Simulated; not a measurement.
**GaH₂ (doublet): r2SCAN0, wB97M-V, B2PLYP, RPA-PBE over vertical spin and charge gaps and displaced geometries, aug-cc-pVDZ**

Aim: run GaH₂ (doublet) with these functionals over vertical spin and charge gaps and displaced geometries, and hold them against the top wave-function level at the same points.

Computed with an electronic-structure code, Gaussian basis. Level: aug-cc-pVDZ, all electrons in the functionals, frozen cores in the correlation of double hybrids and RPA.

The runs, in order: r2SCAN0, wB97M-V, B2PLYP, RPA-PBE, at charge 0, doublet; charge -1, singlet; charge -1, triplet; charge 0, quartet; charge 1, singlet; charge 1, triplet; displaced geometry v1; displaced geometry v2 (not every functional at every point).

33 further runs of the same task are left out: 6 for a known fault of the program, 11 that didn't finish, 16 set aside as unsound or not needed.

## 1. The geometry

The geometry is a PBE0/def2-TZVP stationary point (not a proven minimum). No spin-orbit coupling is included. The filled d shell of Ga may be among the frozen orbitals whatever the setting's name suggests; the logs give the count.

3 atoms, charge 0, spin multiplicity 2.

Atoms are counted from 1 here; the program's logs count them from 0.

Bond lengths: Ga1–H2 1.593 Å, Ga1–H3 1.593 Å. Angles: H2–Ga1–H3 120.5°.

No dispersion term is added; wB97M-V holds VV10 nonlocal correlation.

The geometry shown and the zero of energy belong to the point charge 0, doublet. The yardstick, FCI, and other wave-function levels (R restricted, U unrestricted, valence and pair active spaces) come from earlier runs.

## 2. r2SCAN0, charge 0, doublet

in.yaml reads:

```yaml
crystal:
  periodic: [false, false, false]
  atoms:
    - {symbol: Ga, position_ang: [0.000000, -0.022229, 0.000000]}
    - {symbol: H, position_ang: [0.000000, 0.768845, -1.383112]}
    - {symbol: H, position_ang: [0.000000, 0.768845, 1.383112]}
basis:
  gaussian: {orbitals: aug-cc-pVDZ}
magnetization: {spin_polarized: true, initial_magnetization: 1}
hamiltonian: {xc: {name: r2SCAN0}}
```

Started as:

```
$ dft run in.yaml --threads 1 --pin off --events-out ev --progress --plain --max-ram 2393MiB
```

The program printed, cut to the lines that bear on the results:

```text
Functional definition: r2SCAN0
  name "r2SCAN0"
  cite "Bursch, Neugebauer, Ehlert & Grimme, J. Chem. Phys. 156, 134105 (2022) doi:10.1063/5.0086040"
  cite "Furness, Kaplan, Ning, Perdew & Sun, J. Phys. Chem. Lett. 11, 8208 (2020) doi:10.1021/acs.jpclett.0c02405"
  cite "Furness, Kaplan, Ning, Perdew & Sun, J. Phys. Chem. Lett. 11, 9248 (2020) doi:10.1021/acs.jpclett.0c03077"
  parent r2scan
[...]
576 factors; integrals over basis functions are off by at most 4.2e-4 eV
[...]
mean field -52406.79889739 eV, -1925.9143368750 hartree, gradient 5.7e-5 eV, S^2 0.754138; 0 other end points of the search recorded, 0 dependent functions left out
reference -52406.79891003 eV, -1925.9143373393 hartree; 17, 16 occupied and 37, 38 virtual orbitals, 576 factors
Total energy: -52406.79891003 eV, -1925.9143373393 hartree
```

Wall time 3.6 s (1 thread of Arm Neoverse V1, shared host).

From the report: ⟨S²⟩ of the determinant 0.754 (pure doublet: 0.75).

## 3. r2SCAN0, charge 1, triplet

in.yaml, as its differences from that of step 2:

```diff
@@ -8,3 +8,4 @@
   gaussian: {orbitals: aug-cc-pVDZ}
-magnetization: {spin_polarized: true, initial_magnetization: 1}
+total_charge: 1
+magnetization: {spin_polarized: true, initial_magnetization: 2}
 hamiltonian: {xc: {name: r2SCAN0}}
```

The command is unchanged.

The program printed, cut to the lines that bear on the results:

```text
Functional definition: r2SCAN0
  name "r2SCAN0"
  cite "Bursch, Neugebauer, Ehlert & Grimme, J. Chem. Phys. 156, 134105 (2022) doi:10.1063/5.0086040"
  cite "Furness, Kaplan, Ning, Perdew & Sun, J. Phys. Chem. Lett. 11, 8208 (2020) doi:10.1021/acs.jpclett.0c02405"
  cite "Furness, Kaplan, Ning, Perdew & Sun, J. Phys. Chem. Lett. 11, 9248 (2020) doi:10.1021/acs.jpclett.0c03077"
  parent r2scan
[...]
576 factors; integrals over basis functions are off by at most 4.2e-4 eV
[...]
mean field -52395.98651324 eV, -1925.5169890862 hartree, gradient 2.1e-5 eV, S^2 2.028844; 0 other end points of the search recorded, 0 dependent functions left out
reference -52395.98652184 eV, -1925.5169894025 hartree; 17, 15 occupied and 37, 39 virtual orbitals, 576 factors
Total energy: -52395.98652184 eV, -1925.5169894025 hartree
```

Wall time 3.4 s (1 thread of Arm Neoverse V1, shared host).

From the report: ⟨S²⟩ of the determinant 2.029 (pure triplet: 2.00).

From charge 0, doublet: +10.812 eV.

## 4. wB97M-V, charge 0, doublet

in.yaml, as its differences from that of step 3:

```diff
@@ -8,4 +8,4 @@
   gaussian: {orbitals: aug-cc-pVDZ}
-total_charge: 1
-magnetization: {spin_polarized: true, initial_magnetization: 2}
-hamiltonian: {xc: {name: r2SCAN0}}
+magnetization: {spin_polarized: true, initial_magnetization: 1}
+hamiltonian: {xc: {name: wB97M-V}}
+output: {forces: true, orbitals: {seedname: orbitals}}
```

Same command.

The program printed:

```text
Functional definition: wB97M-V
  name "wB97M-V"
  cite "Mardirossian & Head-Gordon, J. Chem. Phys. 144, 214110 (2016) doi:10.1063/1.4952647"
  cite "Becke, J. Chem. Phys. 107, 8554 (1997) doi:10.1063/1.475007"
  cite "Vydrov & Van Voorhis, J. Chem. Phys. 133, 244103 (2010) doi:10.1063/1.3521275"
  # Of w^i u^j: cxij and so on, Table III.
  parameter omega = 0.3/bohr
  parameter cx = 0.15
  parameter cx01 = 1.007
  parameter cx10 = 0.259
  parameter css00 = 0.443
  parameter css04 = -1.437
  parameter css10 = -4.535
  parameter css20 = -3.390
  parameter css43 = 4.278
  parameter cos00 = 1.000
  parameter cos10 = 1.358
  parameter cos20 = 2.924
  parameter cos21 = -8.812
  parameter cos60 = -1.390
  parameter cos61 = 9.142
  parameter b = 6.0
  parameter c = 0.01
  gx(w, u) = 1 - cx + cx01*u + cx10*w
  gss(w, u) = css00 + css04*u^4 + css10*w + css20*w^2 + css43*w^4*u^3
  gos(w, u) = cos00 + cos10*w + (cos20 + cos21*u)*w^2 + (cos60 + cos61*u)*w^6
  exchange = spin_sum(e_x_unif_sr(omega)*gx(b97_w, b97_u_x)) + cx*exact_x_sr(omega) + exact_x_lr(omega)
  correlation = spin_sum(e_c_pw_mod_same_spin*gss(b97_w, b97_u_same))
      + integral(e_c_pw_mod_opposite_spin*gos(b97_w_opposite, b97_u_opposite)) + vv10(b, c)
576 factors; integrals over basis functions are off by at most 4.2e-4 eV
216 factors; integrals over basis functions are off by at most 8.7e-6 eV
mean field evaluation 1: about -52404.2857 eV, gradient 6.6e0 eV
mean field evaluation 2: about -52404.6955 eV, gradient 2.0e0 eV
mean field evaluation 4: about -52404.7516 eV, gradient 2.7e-1 eV
mean field evaluation 8: about -52404.7581 eV, gradient 2.3e-2 eV
mean field evaluation 16: about -52404.7581 eV, gradient 3.8e-6 eV
mean field -52404.75811918 eV, -1925.8393396590 hartree, gradient 3.7e-6 eV, S^2 0.751933; 0 other end points of the search recorded, 0 dependent functions left out
the calculation of the forces begins
reference -52404.75817418 eV, -1925.8393416803 hartree; 17, 16 occupied and 37, 38 virtual orbitals, 576 factors
Total energy: -52404.75817418 eV, -1925.8393416803 hartree
Atom 0 at     0.000000    -0.022229     0.000000 Å, force    -0.000000     0.045473    -0.000000 eV/Å
Atom 1 at     0.000000     0.768845    -1.383112 Å, force     0.000000    -0.022737     0.058880 eV/Å
Atom 2 at     0.000000     0.768845     1.383112 Å, force     0.000000    -0.022737    -0.058880 eV/Å
Dipole moment:     0.000000    -0.051887     0.000000 e Å
```

It took 8.5 s on 1 thread of Arm Neoverse V1, shared host.

From the report: ⟨S²⟩ of the determinant 0.752 (pure doublet: 0.75).

## 5. wB97M-V, charge -1, singlet

in.yaml, as its differences from that of step 4:

```diff
@@ -8,4 +8,5 @@
   gaussian: {orbitals: aug-cc-pVDZ}
-magnetization: {spin_polarized: true, initial_magnetization: 1}
+total_charge: -1
+magnetization: {spin_polarized: true, initial_magnetization: 0}
 hamiltonian: {xc: {name: wB97M-V}}
-output: {forces: true, orbitals: {seedname: orbitals}}
+output: {orbitals: {seedname: orbitals}}
```

Launched as before.

The program printed, cut to the lines that bear on the results:

```text
Functional definition: wB97M-V
  name "wB97M-V"
  cite "Mardirossian & Head-Gordon, J. Chem. Phys. 144, 214110 (2016) doi:10.1063/1.4952647"
  cite "Becke, J. Chem. Phys. 107, 8554 (1997) doi:10.1063/1.475007"
  cite "Vydrov & Van Voorhis, J. Chem. Phys. 133, 244103 (2010) doi:10.1063/1.3521275"
  # Of w^i u^j: cxij and so on, Table III.
[...]
  gx(w, u) = 1 - cx + cx01*u + cx10*w
[...]
576 factors; integrals over basis functions are off by at most 4.2e-4 eV
216 factors; integrals over basis functions are off by at most 8.7e-6 eV
[...]
mean field -52405.45832013 eV, -1925.8650715693 hartree, gradient 2.5e-6 eV, S^2 0.000000; 2 other end points of the search recorded, 0 dependent functions left out
reference -52405.45835186 eV, -1925.8650727353 hartree; 17, 17 occupied and 37, 37 virtual orbitals, 576 factors
Total energy: -52405.45835186 eV, -1925.8650727353 hartree
```

It took 14 s on 1 thread of Arm Neoverse V1, shared host.

From the report: ⟨S²⟩ of the determinant 0.000 (pure singlet: 0.00).

From charge 0, doublet: -0.700 eV.

## 6. wB97M-V, charge -1, triplet

in.yaml, as its differences from that of step 5:

```diff
@@ -9,3 +9,3 @@
 total_charge: -1
-magnetization: {spin_polarized: true, initial_magnetization: 0}
+magnetization: {spin_polarized: true, initial_magnetization: 2}
 hamiltonian: {xc: {name: wB97M-V}}
```

Same command.

The program printed, cut to the lines that bear on the results:

```text
Functional definition: wB97M-V
  name "wB97M-V"
  cite "Mardirossian & Head-Gordon, J. Chem. Phys. 144, 214110 (2016) doi:10.1063/1.4952647"
  cite "Becke, J. Chem. Phys. 107, 8554 (1997) doi:10.1063/1.475007"
  cite "Vydrov & Van Voorhis, J. Chem. Phys. 133, 244103 (2010) doi:10.1063/1.3521275"
  # Of w^i u^j: cxij and so on, Table III.
[...]
  gx(w, u) = 1 - cx + cx01*u + cx10*w
[...]
576 factors; integrals over basis functions are off by at most 4.2e-4 eV
216 factors; integrals over basis functions are off by at most 8.7e-6 eV
[...]
mean field -52405.05125123 eV, -1925.8501120633 hartree, gradient 4.9e-5 eV, S^2 2.001377; 1 other end points of the search recorded, 0 dependent functions left out
reference -52405.05128065 eV, -1925.8501131444 hartree; 18, 16 occupied and 36, 38 virtual orbitals, 576 factors
Total energy: -52405.05128065 eV, -1925.8501131444 hartree
```

Wall time 9 s (1 thread of Arm Neoverse V1, shared host).

From the report: ⟨S²⟩ of the determinant 2.001 (pure triplet: 2.00).

From charge 0, doublet: -0.293 eV.

## 7. wB97M-V, charge 0, quartet

in.yaml, as its differences from that of step 6:

```diff
@@ -8,4 +8,3 @@
   gaussian: {orbitals: aug-cc-pVDZ}
-total_charge: -1
-magnetization: {spin_polarized: true, initial_magnetization: 2}
+magnetization: {spin_polarized: true, initial_magnetization: 3}
 hamiltonian: {xc: {name: wB97M-V}}
```

The command is unchanged.

The program printed, cut to the lines that bear on the results:

```text
Functional definition: wB97M-V
  name "wB97M-V"
  cite "Mardirossian & Head-Gordon, J. Chem. Phys. 144, 214110 (2016) doi:10.1063/1.4952647"
  cite "Becke, J. Chem. Phys. 107, 8554 (1997) doi:10.1063/1.475007"
  cite "Vydrov & Van Voorhis, J. Chem. Phys. 133, 244103 (2010) doi:10.1063/1.3521275"
  # Of w^i u^j: cxij and so on, Table III.
[...]
  gx(w, u) = 1 - cx + cx01*u + cx10*w
[...]
576 factors; integrals over basis functions are off by at most 4.2e-4 eV
216 factors; integrals over basis functions are off by at most 8.7e-6 eV
[...]
mean field -52400.14398261 eV, -1925.6697732675 hartree, gradient 2.0e-5 eV, S^2 3.760489; 0 other end points of the search recorded, 0 dependent functions left out
reference -52400.14405740 eV, -1925.6697760161 hartree; 18, 15 occupied and 36, 39 virtual orbitals, 576 factors
Total energy: -52400.14405740 eV, -1925.6697760161 hartree
```

It took 7 s on 1 thread of Arm Neoverse V1, shared host.

From the report: ⟨S²⟩ of the determinant 3.760 (pure quartet: 3.75).

From charge 0, doublet: +4.614 eV.

## 8. wB97M-V, charge 1, singlet

in.yaml, as its differences from that of step 7:

```diff
@@ -8,4 +8,4 @@
   gaussian: {orbitals: aug-cc-pVDZ}
-magnetization: {spin_polarized: true, initial_magnetization: 3}
+total_charge: 1
 hamiltonian: {xc: {name: wB97M-V}}
-output: {orbitals: {seedname: orbitals}}
+output: {forces: true, orbitals: {seedname: orbitals}}
```

Same command.

The program printed, cut to the lines that bear on the results:

```text
Functional definition: wB97M-V
  name "wB97M-V"
  cite "Mardirossian & Head-Gordon, J. Chem. Phys. 144, 214110 (2016) doi:10.1063/1.4952647"
  cite "Becke, J. Chem. Phys. 107, 8554 (1997) doi:10.1063/1.475007"
  cite "Vydrov & Van Voorhis, J. Chem. Phys. 133, 244103 (2010) doi:10.1063/1.3521275"
  # Of w^i u^j: cxij and so on, Table III.
[...]
  gx(w, u) = 1 - cx + cx01*u + cx10*w
[...]
reference -52396.82867941 eV, -1925.5479381221 hartree; 16, 16 occupied and 38, 38 virtual orbitals, 576 factors
Total energy: -52396.82867941 eV, -1925.5479381221 hartree
Atom 0 at     0.000000    -0.022229     0.000000 Å, force    -0.000000     2.583071    -0.000000 eV/Å
Atom 1 at     0.000000     0.768845    -1.383112 Å, force     0.000000    -1.291535    -0.099897 eV/Å
Atom 2 at     0.000000     0.768845     1.383112 Å, force     0.000000    -1.291535     0.099897 eV/Å
Dipole moment:     0.000000    -0.232693     0.000000 e Å
```

Wall time 4 s (1 thread of Arm Neoverse V1, shared host).

From charge 0, doublet: +7.929 eV.

## 9. wB97M-V, charge 1, triplet

in.yaml, as its differences from that of step 8:

```diff
@@ -9,3 +9,4 @@
 total_charge: 1
+magnetization: {spin_polarized: true, initial_magnetization: 2}
 hamiltonian: {xc: {name: wB97M-V}}
-output: {forces: true, orbitals: {seedname: orbitals}}
+output: {orbitals: {seedname: orbitals}}
```

The command is unchanged.

The program printed, cut to the lines that bear on the results:

```text
Functional definition: wB97M-V
  name "wB97M-V"
  cite "Mardirossian & Head-Gordon, J. Chem. Phys. 144, 214110 (2016) doi:10.1063/1.4952647"
  cite "Becke, J. Chem. Phys. 107, 8554 (1997) doi:10.1063/1.475007"
  cite "Vydrov & Van Voorhis, J. Chem. Phys. 133, 244103 (2010) doi:10.1063/1.3521275"
  # Of w^i u^j: cxij and so on, Table III.
[...]
  gx(w, u) = 1 - cx + cx01*u + cx10*w
[...]
576 factors; integrals over basis functions are off by at most 4.2e-4 eV
216 factors; integrals over basis functions are off by at most 8.7e-6 eV
[...]
mean field -52393.75644341 eV, -1925.4350355315 hartree, gradient 2.7e-5 eV, S^2 2.015476; 0 other end points of the search recorded, 0 dependent functions left out
reference -52393.75647497 eV, -1925.4350366914 hartree; 17, 15 occupied and 37, 39 virtual orbitals, 576 factors
Total energy: -52393.75647497 eV, -1925.4350366914 hartree
```

It took 7.5 s on 1 thread of Arm Neoverse V1, shared host.

From the report: ⟨S²⟩ of the determinant 2.015 (pure triplet: 2.00).

From charge 0, doublet: +11.002 eV.

## 10. wB97M-V, displaced geometry v1

in.yaml reads:

```yaml
crystal:
  periodic: [false, false, false]
  atoms:
    - {symbol: Ga, position_ang: [-0.000650, -0.022609, 0.000912]}
    - {symbol: H, position_ang: [-0.001484, 0.752322, -1.393353]}
    - {symbol: H, position_ang: [0.046480, 0.811632, 1.330258]}
basis:
  gaussian: {orbitals: aug-cc-pVDZ}
magnetization: {spin_polarized: true, initial_magnetization: 1}
hamiltonian: {xc: {name: wB97M-V}}
output: {orbitals: {seedname: orbitals}}
```

Same command.

The program printed, cut to the lines that bear on the results:

```text
Functional definition: wB97M-V
  name "wB97M-V"
  cite "Mardirossian & Head-Gordon, J. Chem. Phys. 144, 214110 (2016) doi:10.1063/1.4952647"
  cite "Becke, J. Chem. Phys. 107, 8554 (1997) doi:10.1063/1.475007"
  cite "Vydrov & Van Voorhis, J. Chem. Phys. 133, 244103 (2010) doi:10.1063/1.3521275"
  # Of w^i u^j: cxij and so on, Table III.
[...]
  gx(w, u) = 1 - cx + cx01*u + cx10*w
[...]
576 factors; integrals over basis functions are off by at most 4.7e-4 eV
216 factors; integrals over basis functions are off by at most 8.3e-6 eV
[...]
mean field -52404.75508887 eV, -1925.8392282971 hartree, gradient 6.4e-5 eV, S^2 0.751875; 0 other end points of the search recorded, 0 dependent functions left out
reference -52404.75514324 eV, -1925.8392302954 hartree; 17, 16 occupied and 37, 38 virtual orbitals, 576 factors
Total energy: -52404.75514324 eV, -1925.8392302954 hartree
```

Run time: 7.5 s. Hardware: 1 thread of Arm Neoverse V1, shared host.

From the report: ⟨S²⟩ of the determinant 0.752 (pure doublet: 0.75).

From charge 0, doublet: +0.003 eV.

## 11. wB97M-V, displaced geometry v2

in.yaml reads:

```yaml
crystal:
  periodic: [false, false, false]
  atoms:
    - {symbol: Ga, position_ang: [0.003556, -0.022009, -0.000211]}
    - {symbol: H, position_ang: [-0.161318, 0.777439, -1.371729]}
    - {symbol: H, position_ang: [-0.084697, 0.745015, 1.386315]}
basis:
  gaussian: {orbitals: aug-cc-pVDZ}
magnetization: {spin_polarized: true, initial_magnetization: 1}
hamiltonian: {xc: {name: wB97M-V}}
output: {orbitals: {seedname: orbitals}}
```

Launched as before.

The program printed, cut to the lines that bear on the results:

```text
Functional definition: wB97M-V
  name "wB97M-V"
  cite "Mardirossian & Head-Gordon, J. Chem. Phys. 144, 214110 (2016) doi:10.1063/1.4952647"
  cite "Becke, J. Chem. Phys. 107, 8554 (1997) doi:10.1063/1.475007"
  cite "Vydrov & Van Voorhis, J. Chem. Phys. 133, 244103 (2010) doi:10.1063/1.3521275"
  # Of w^i u^j: cxij and so on, Table III.
[...]
  gx(w, u) = 1 - cx + cx01*u + cx10*w
[...]
576 factors; integrals over basis functions are off by at most 4.6e-4 eV
216 factors; integrals over basis functions are off by at most 8.6e-6 eV
[...]
mean field -52404.75808351 eV, -1925.8393383481 hartree, gradient 3.2e-5 eV, S^2 0.751922; 0 other end points of the search recorded, 0 dependent functions left out
reference -52404.75813840 eV, -1925.8393403655 hartree; 17, 16 occupied and 37, 38 virtual orbitals, 576 factors
Total energy: -52404.75813840 eV, -1925.8393403655 hartree
```

It took 7.5 s on 1 thread of Arm Neoverse V1, shared host.

From the report: ⟨S²⟩ of the determinant 0.752 (pure doublet: 0.75).

From charge 0, doublet: 0.000 eV.

## 12. B2PLYP, charge 0, doublet

in.yaml reads:

```yaml
crystal:
  periodic: [false, false, false]
  atoms:
    - {symbol: Ga, position_ang: [0.000000, -0.022229, 0.000000]}
    - {symbol: H, position_ang: [0.000000, 0.768845, -1.383112]}
    - {symbol: H, position_ang: [0.000000, 0.768845, 1.383112]}
basis:
  gaussian: {orbitals: aug-cc-pVDZ}
magnetization: {spin_polarized: true, initial_magnetization: 1}
hamiltonian: {xc: {name: B2PLYP}}
correlation: {electrons: outside_noble_gas}
```

The command is unchanged.

The program printed, cut to the lines that bear on the results:

```text
Functional definition: B2PLYP
  name "B2PLYP"
  cite "Grimme, J. Chem. Phys. 124, 034108 (2006) doi:10.1063/1.2148954"
  cite "Becke, Phys. Rev. A 38, 3098 (1988) doi:10.1103/PhysRevA.38.3098"
  cite "Lee, Yang & Parr, Phys. Rev. B 37, 785 (1988) doi:10.1103/PhysRevB.37.785"
[...]
576 factors; integrals over basis functions are off by at most 4.2e-4 eV
[...]
mean field -52395.85942140 eV, -1925.5123185474 hartree, gradient 2.0e-6 eV, S^2 0.753914; 0 other end points of the search recorded, 0 dependent functions left out
14 core orbitals not correlated: weight in the atoms' cores, before any rotation towards them, 0.998 or more for the frozen orbitals, at most 0.002 for the correlated occupied ones
reference -52395.85955694 eV, -1925.5123235282 hartree; 3, 2 occupied and 37, 38 virtual orbitals, 576 factors
second order -2.00537445 eV of doubles, -0.00000000 eV of singles
Total energy: -52396.40100804 eV, -1925.5322214891 hartree
```

It took 2 s on 1 thread of Arm Neoverse V1, shared host.

From the report: ⟨S²⟩ of the determinant 0.754 (pure doublet: 0.75).

## 13. B2PLYP, charge -1, singlet

in.yaml, as its differences from that of step 12:

```diff
@@ -8,3 +8,4 @@
   gaussian: {orbitals: aug-cc-pVDZ}
-magnetization: {spin_polarized: true, initial_magnetization: 1}
+total_charge: -1
+magnetization: {spin_polarized: true, initial_magnetization: 0}
 hamiltonian: {xc: {name: B2PLYP}}
```

Launched as before.

The program printed, cut to the lines that bear on the results:

```text
Functional definition: B2PLYP
  name "B2PLYP"
  cite "Grimme, J. Chem. Phys. 124, 034108 (2006) doi:10.1063/1.2148954"
  cite "Becke, Phys. Rev. A 38, 3098 (1988) doi:10.1103/PhysRevA.38.3098"
  cite "Lee, Yang & Parr, Phys. Rev. B 37, 785 (1988) doi:10.1103/PhysRevB.37.785"
[...]
576 factors; integrals over basis functions are off by at most 4.2e-4 eV
[...]
mean field -52396.29275216 eV, -1925.5282431590 hartree, gradient 1.7e-6 eV, S^2 0.345459; 9 other end points of the search recorded, 0 dependent functions left out
14 core orbitals not correlated: weight in the atoms' cores, before any rotation towards them, 0.997 or more for the frozen orbitals, at most 0.002 for the correlated occupied ones
reference -52396.29287034 eV, -1925.5282475021 hartree; 3, 3 occupied and 37, 37 virtual orbitals, 576 factors
second order -2.68804718 eV of doubles, -0.00000000 eV of singles
Total energy: -52397.01864308 eV, -1925.5549191583 hartree
```

Wall time 7 s (1 thread of Arm Neoverse V1, shared host).

From the report: ⟨S²⟩ of the determinant 0.345 (pure singlet: 0.00).

From charge 0, doublet: -0.618 eV.

## 14. B2PLYP, charge -1, triplet

in.yaml, as its differences from that of step 13:

```diff
@@ -9,3 +9,3 @@
 total_charge: -1
-magnetization: {spin_polarized: true, initial_magnetization: 0}
+magnetization: {spin_polarized: true, initial_magnetization: 2}
 hamiltonian: {xc: {name: B2PLYP}}
```

The command is unchanged.

The program printed, cut to the lines that bear on the results:

```text
Functional definition: B2PLYP
  name "B2PLYP"
  cite "Grimme, J. Chem. Phys. 124, 034108 (2006) doi:10.1063/1.2148954"
  cite "Becke, Phys. Rev. A 38, 3098 (1988) doi:10.1103/PhysRevA.38.3098"
  cite "Lee, Yang & Parr, Phys. Rev. B 37, 785 (1988) doi:10.1103/PhysRevB.37.785"
[...]
576 factors; integrals over basis functions are off by at most 4.2e-4 eV
[...]
mean field -52396.04296024 eV, -1925.5190634753 hartree, gradient 4.5e-6 eV, S^2 2.002358; 4 other end points of the search recorded, 0 dependent functions left out
14 core orbitals not correlated: weight in the atoms' cores, before any rotation towards them, 0.997 or more for the frozen orbitals, at most 0.002 for the correlated occupied ones
reference -52396.04307644 eV, -1925.5190677457 hartree; 4, 2 occupied and 36, 38 virtual orbitals, 576 factors
second order -2.40344317 eV of doubles, -0.00000000 eV of singles
Total energy: -52396.69200610 eV, -1925.5429154707 hartree
```

Wall time 2.6 s (1 thread of Arm Neoverse V1, shared host).

From the report: ⟨S²⟩ of the determinant 2.002 (pure triplet: 2.00).

From charge 0, doublet: -0.291 eV.

[end of part 1 of 2]
